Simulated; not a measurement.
# CH₆AlNSi: a spread of methods and bases, part 2 of 2

Gaussian basis; the settings change from run to run.

### 6 B2PLYP/ANO-RCC-VTZP

Options: the search for lower states set to light.

Input file in.yaml:

```yaml
crystal:
  periodic: [false, false, false]
  atoms:
    - {symbol: C, position_ang: [-0.806236, 0.780551, -0.670115]}
    - {symbol: N, position_ang: [0.118547, 0.515567, 0.462846]}
    - {symbol: Si, position_ang: [0.263711, -1.226710, 0.871146]}
    - {symbol: Al, position_ang: [0.582323, -0.438131, -1.317499]}
    - {symbol: H, position_ang: [-1.848590, 0.531848, -0.471560]}
    - {symbol: H, position_ang: [-0.716298, 1.814202, -1.007129]}
    - {symbol: H, position_ang: [0.319262, 1.283012, 1.089832]}
    - {symbol: H, position_ang: [-0.967113, -1.788058, 1.507317]}
    - {symbol: H, position_ang: [1.364444, -1.327098, 1.869898]}
    - {symbol: H, position_ang: [1.773051, -0.196283, -2.331636]}
basis:
  gaussian: {orbitals: ANO-RCC-VTZP}
hamiltonian: {xc: {name: B2PLYP}}
scf: {lower_state_search: light}
output: {forces: true}
```

Command:

```
$ dft run in.yaml --threads 2 --pin off --events-out ev --progress --plain --max-ram 4352MiB
```

The log of the run (excerpt; [...] marks lines left out):

```text
Functional definition: B2PLYP
  name "B2PLYP"
  cite "Grimme, J. Chem. Phys. 124, 034108 (2006) doi:10.1063/1.2148954"
  cite "Becke, Phys. Rev. A 38, 3098 (1988) doi:10.1103/PhysRevA.38.3098"
  cite "Lee, Yang & Parr, Phys. Rev. B 37, 785 (1988) doi:10.1103/PhysRevB.37.785"
[...]
1260 factors; integrals over basis functions are off by at most 1.1e-3 eV
[...]
mean field -17115.99550843 eV, -629.0012332963 hartree, gradient 8.5e-6 eV, S^2 0.000000; 0 other end points of the search recorded, 0 dependent functions left out
12 core orbitals not correlated: weight in the atoms' cores, before any rotation towards them, 1.000 or more for the frozen orbitals, at most 0.000 for the correlated occupied ones
reference -17115.99571533 eV, -629.0012409000 hartree; 11, 11 occupied and 189, 189 virtual orbitals, 1260 factors
second order -19.69284594 eV of doubles, -0.00000000 eV of singles
[...]
Relativity: scalar
Atom 0 at    -0.806236     0.780551    -0.670115 Å, force    -0.306605     0.173679    -0.284751 eV/Å
Atom 1 at     0.118547     0.515567     0.462846 Å, force     0.162233     0.184788     0.292931 eV/Å
Atom 2 at     0.263711    -1.226710     0.871146 Å, force     0.027578    -0.278318     0.249541 eV/Å
Atom 3 at     0.582323    -0.438131    -1.317499 Å, force     0.152102    -0.024331    -0.224048 eV/Å
Atom 4 at    -1.848590     0.531848    -0.471560 Å, force     0.104107     0.041430    -0.014922 eV/Å
Atom 5 at    -0.716298     1.814202    -1.007129 Å, force    -0.024334    -0.102326     0.046699 eV/Å
Atom 6 at     0.319262     1.283012     1.089832 Å, force    -0.017411    -0.018273    -0.014954 eV/Å
Atom 7 at    -0.967113    -1.788058     1.507317 Å, force     0.114944     0.049115    -0.051793 eV/Å
Atom 8 at     1.364444    -1.327098     1.869898 Å, force    -0.108171     0.001831    -0.082578 eV/Å
Atom 9 at     1.773051    -0.196283    -2.331636 Å, force    -0.104443    -0.027595     0.083875 eV/Å
Dipole moment:    -0.065401     0.168250     0.028736 e Å
```

Run time: 34 s. Hardware: 2 threads of Arm Neoverse V2, shared host; peak memory 0.77 GiB.

Largest force 0.453 eV/Å, dipole 0.88 D.

### 7 wB97X/ANO-RCC-VTZP

Options: multiplicity 3.

Edit in.yaml of step 6 so:

```diff
@@ -15,4 +15,4 @@
   gaussian: {orbitals: ANO-RCC-VTZP}
-hamiltonian: {xc: {name: B2PLYP}}
-scf: {lower_state_search: light}
+magnetization: {spin_polarized: true, initial_magnetization: 2}
+hamiltonian: {xc: {name: wB97X}}
 output: {forces: true}
```

Launched as before.

The log of the run (excerpt; [...] marks lines left out):

```text
Functional definition: wB97X
  name "wB97X"
  cite "Chai & Head-Gordon, J. Chem. Phys. 128, 084106 (2008) doi:10.1063/1.2834918"
  cite "Becke, J. Chem. Phys. 107, 8554 (1997) doi:10.1063/1.475007"
[...]
  # The coefficients of nought are those of the uniform gas.
[...]
      + exact_x_lr(omega)
[...]
      + integral(e_c_pw_opposite_spin*poly(b97_u_opposite, 1, cos1, cos2, cos3, cos4))
1524 factors; their error is unknown
417 factors; integrals over basis functions are off by at most 9.9e-6 eV
[...]
mean field -17125.04283510 eV, -629.3337164189 hartree, gradient 2.4e-5 eV, S^2 2.006414; 6 other end points of the search recorded, 0 dependent functions left out
[...]
reference -17125.04280940 eV, -629.3337154744 hartree; 24, 22 occupied and 188, 190 virtual orbitals, 1524 factors
Total energy: -17125.04280940 eV, -629.3337154744 hartree
Relativity: scalar
Atom 0 at    -0.806236     0.780551    -0.670115 Å, force     0.081070     0.578353    -0.488280 eV/Å
Atom 1 at     0.118547     0.515567     0.462846 Å, force    -0.431528    -1.368143     0.135977 eV/Å
Atom 2 at     0.263711    -1.226710     0.871146 Å, force     0.309558     0.030675     3.967416 eV/Å
Atom 3 at     0.582323    -0.438131    -1.317499 Å, force    -0.871088     0.545357    -3.979694 eV/Å
Atom 4 at    -1.848590     0.531848    -0.471560 Å, force     0.087967    -0.024748     0.103775 eV/Å
Atom 5 at    -0.716298     1.814202    -1.007129 Å, force    -0.012909    -0.045801     0.147159 eV/Å
Atom 6 at     0.319262     1.283012     1.089832 Å, force     0.521672    -0.354264     0.056441 eV/Å
Atom 7 at    -0.967113    -1.788058     1.507317 Å, force    -0.127706    -0.005716    -0.554866 eV/Å
Atom 8 at     1.364444    -1.327098     1.869898 Å, force    -0.017081     0.280039     0.183457 eV/Å
Atom 9 at     1.773051    -0.196283    -2.331636 Å, force     0.460045     0.364248     0.428615 eV/Å
Dipole moment:    -0.041947     0.275464     0.579296 e Å
```

Run time: 94 s. Hardware: 2 threads of Arm Neoverse V2, shared host; peak memory 1.4 GiB.

Largest force 4.110 eV/Å, dipole 3.09 D, ⟨S²⟩ 2.006.

### 8 PBEsol/aug-pcseg-2

This run has D3(BJ) dispersion, high accuracy.

Edit in.yaml of step 7 so:

```diff
@@ -14,5 +14,5 @@
 basis:
-  gaussian: {orbitals: ANO-RCC-VTZP}
-magnetization: {spin_polarized: true, initial_magnetization: 2}
-hamiltonian: {xc: {name: wB97X}}
+  gaussian: {orbitals: aug-pcseg-2}
+hamiltonian: {xc: {name: PBEsol}, dispersion: d3bj}
+accuracy: high
 output: {forces: true}
```

Same command.

The log of the run (excerpt; [...] marks lines left out):

```text
Functional definition: PBEsol
  name "PBEsol"
  cite "Perdew et al., Phys. Rev. Lett. 100, 136406 (2008) doi:10.1103/PhysRevLett.100.136406"
  cite "Perdew, Burke & Ernzerhof, Phys. Rev. Lett. 77, 3865 (1996) doi:10.1103/PhysRevLett.77.3865"
  parent pbesol
[...]
5044 factors; integrals over basis functions are off by at most 3.5e-9 eV
[...]
mean field -17050.79355923 eV, -626.6051058586 hartree, gradient 1.5e-8 eV, S^2 0.000000; 0 other end points of the search recorded, 0 dependent functions left out
[...]
reference -17050.79356742 eV, -626.6051061596 hartree; 23, 23 occupied and 307, 307 virtual orbitals, 5044 factors
Total energy: -17050.88483654 eV, -626.6084602381 hartree
Atom 0 at    -0.806236     0.780551    -0.670115 Å, force     0.159381    -0.102249     0.107003 eV/Å
Atom 1 at     0.118547     0.515567     0.462846 Å, force    -0.088846    -0.199588    -0.277195 eV/Å
Atom 2 at     0.263711    -1.226710     0.871146 Å, force     0.039148    -0.128804    -0.134060 eV/Å
Atom 3 at     0.582323    -0.438131    -1.317499 Å, force    -0.061913    -0.123970    -0.058774 eV/Å
Atom 4 at    -1.848590     0.531848    -0.471560 Å, force    -0.306915    -0.107632     0.026924 eV/Å
Atom 5 at    -0.716298     1.814202    -1.007129 Å, force     0.028885     0.301754    -0.118225 eV/Å
Atom 6 at     0.319262     1.283012     1.089832 Å, force     0.132748     0.371431     0.293904 eV/Å
Atom 7 at    -0.967113    -1.788058     1.507317 Å, force    -0.187931    -0.070771     0.089847 eV/Å
Atom 8 at     1.364444    -1.327098     1.869898 Å, force     0.152475     0.009242     0.142958 eV/Å
Atom 9 at     1.773051    -0.196283    -2.331636 Å, force     0.132969     0.050588    -0.072382 eV/Å
Dipole moment:    -0.069504     0.220377     0.067715 e Å
```

Run time: 55 s. Hardware: 2 threads of Arm Neoverse V2, shared host; peak memory 3.3 GiB.

Largest force 0.492 eV/Å, dipole 1.16 D.

### 9 PBE0/STO-3G

Options: a grid of angular degree 11, D3(BJ) with three-body dispersion.

Edit in.yaml of step 8 so:

```diff
@@ -14,5 +14,3 @@
 basis:
-  gaussian: {orbitals: aug-pcseg-2}
-hamiltonian: {xc: {name: PBEsol}, dispersion: d3bj}
-accuracy: high
-output: {forces: true}
+  gaussian: {orbitals: STO-3G, final_grid: {core_spheres: 5, valence_spheres: 4, degree: 11}}
+hamiltonian: {xc: {name: PBE0}, dispersion: d3bjatm}
```

Same command.

The log of the run:

```text
Functional definition: PBE0
  name "PBE0"
  cite "Adamo & Barone, J. Chem. Phys. 110, 6158 (1999) doi:10.1063/1.478522"
  cite "Perdew, Burke & Ernzerhof, Phys. Rev. Lett. 77, 3865 (1996) doi:10.1103/PhysRevLett.77.3865"
  parent pbe
  parameter a = 0.25
  parameter kappa = 0.804
  parameter beta = 0.06672455060314922
  exchange = (1 - a)*pbe_x(kappa = kappa, mu = beta*pi^2/3) + a*exact_x
  correlation = pbe_c(beta = beta)
414 factors; integrals over basis functions are off by at most 5.9e-5 eV
mean field evaluation 1: about -16884.1609 eV, gradient 2.3e1 eV
mean field evaluation 2: about -16883.2750 eV, gradient 3.0e1 eV
mean field evaluation 4: about -16885.9993 eV, gradient 7.1e-1 eV
mean field evaluation 8: about -16885.9766 eV, gradient 5.7e-3 eV
mean field -16885.97658744 eV, -620.5481938624 hartree, gradient 5.8e-5 eV, S^2 0.000000; 0 other end points of the search recorded, 0 dependent functions left out
reference -16885.97663515 eV, -620.5481956159 hartree; 23, 23 occupied and 11, 11 virtual orbitals, 414 factors
Total energy: -16886.17417057 eV, -620.5554549084 hartree
```

It took 0.25 s on 2 threads of Arm Neoverse V2, shared host.

### 10 BHLYP/aug-cc-pVDZ

Set apart from the defaults: atoms shaken by 0.08 Å, the search for lower states set to light.

Input file in.yaml:

```yaml
crystal:
  periodic: [false, false, false]
  atoms:
    - {symbol: C, position_ang: [-0.823620, 0.858770, -0.569085]}
    - {symbol: N, position_ang: [0.191459, 0.532589, 0.512364]}
    - {symbol: Si, position_ang: [0.181070, -1.263807, 0.964275]}
    - {symbol: Al, position_ang: [0.720027, -0.509574, -1.401870]}
    - {symbol: H, position_ang: [-1.848869, 0.481633, -0.420768]}
    - {symbol: H, position_ang: [-0.780572, 1.927641, -0.987487]}
    - {symbol: H, position_ang: [0.340144, 1.250106, 1.169495]}
    - {symbol: H, position_ang: [-0.949397, -1.771632, 1.464184]}
    - {symbol: H, position_ang: [1.336644, -1.423356, 1.903416]}
    - {symbol: H, position_ang: [1.899192, -0.176775, -2.334624]}
basis:
  gaussian: {orbitals: aug-cc-pVDZ}
hamiltonian: {xc: {name: BHLYP}}
scf: {lower_state_search: light}
```

The command is unchanged.

The log of the run:

```text
Functional definition: BHLYP
  name "BHLYP"
  cite "Becke, J. Chem. Phys. 98, 1372 (1993) doi:10.1063/1.464304"
  cite "Becke, Phys. Rev. A 38, 3098 (1988) doi:10.1103/PhysRevA.38.3098"
  cite "Lee, Yang & Parr, Phys. Rev. B 37, 785 (1988) doi:10.1103/PhysRevB.37.785"
  parameter a = 0.5
  exchange = (1 - a)*b88_x + a*exact_x
  correlation = lyp_c
1665 factors; their error is unknown
mean field evaluation 1: about -17087.1985 eV, gradient 5.9e1 eV
mean field evaluation 2: about -17072.0359 eV, gradient 9.3e1 eV
mean field evaluation 4: about -17095.7342 eV, gradient 4.1e0 eV
mean field evaluation 8: about -17095.7771 eV, gradient 4.4e-2 eV
mean field evaluation 16: about -17096.0259 eV, gradient 2.9e-5 eV
mean field -17096.02594999 eV, -628.2673655597 hartree, gradient 2.9e-5 eV, S^2 0.000000; 0 other end points of the search recorded, 0 dependent functions left out
reference -17096.02618959 eV, -628.2673743647 hartree; 23, 23 occupied and 131, 131 virtual orbitals, 1665 factors
Total energy: -17096.02618959 eV, -628.2673743647 hartree
```

Run time: 3.5 s. Hardware: 2 threads of Arm Neoverse V2, shared host; peak memory 0.3 GiB.

### 11 The runs in one table

| level | charge | multiplicity | geometry | functions | energy (eV) | time |
| --- | --- | --- | --- | --- | --- | --- |
| rPW86-PBE/6-31++G** | 0 | 1 | relaxed | 120 | -17119.344 | 4.4 s |
| r2SCAN50/6-31G* | 0 | 1 | scaled | 80 | -17092.921 | 1.6 s |
| LC-wPBE/pcseg-2 | 0 | 1 | relaxed | 212 | -17094.028 | 3.9 s |
| PBE0/cc-pVTZ-DK | 0 | 1 | relaxed | 212 | -17120.428 | 5.5 s |
| B2PLYP/ANO-RCC-VTZP | 0 | 1 | relaxed | 212 | -17121.313 | 34 s |
| wB97X/ANO-RCC-VTZP | 0 | 3 | relaxed | 212 | -17125.043 | 94 s |
| PBEsol/aug-pcseg-2 | 0 | 1 | relaxed | 330 | -17050.885 | 55 s |
| PBE0/STO-3G | 0 | 1 | relaxed | 34 | -16886.174 | 0.25 s |
| BHLYP/aug-cc-pVDZ | 0 | 1 | shaken | 154 | -17096.026 | 3.5 s |

### 12 What came out

The summary covers parts 1 to 2.

```
                                         quantity                     value
                                             runs                         9
                                         quickest       PBE0/STO-3G, 0.25 s
                                          slowest  wB97X/ANO-RCC-VTZP, 94 s
spread of total energies, same state and geometry                  235.1 eV
                  dipole, same state and geometry            0.84 to 1.16 D
```

In words: Run time spans a factor of 374, from PBE0/STO-3G to wB97X/ANO-RCC-VTZP. The jobs differ in tasks and options as well as level. The totals spread over 235 eV; they can't be compared across methods or bases. Some of these runs are scalar-relativistic and others not, which shifts the totals of all-electron atoms past neon by eV; core potentials, where a basis has them, take the core out of the total altogether. At the PBE0-D4/def2-TZVP geometry and in the same state, runs without warnings or point charges leave forces up to 0.49 eV/Å (PBEsol/aug-pcseg-2), against 2.2 eV/Å where the atoms were moved. At that geometry and state the dipole changes by 38 % between the lowest and highest value.
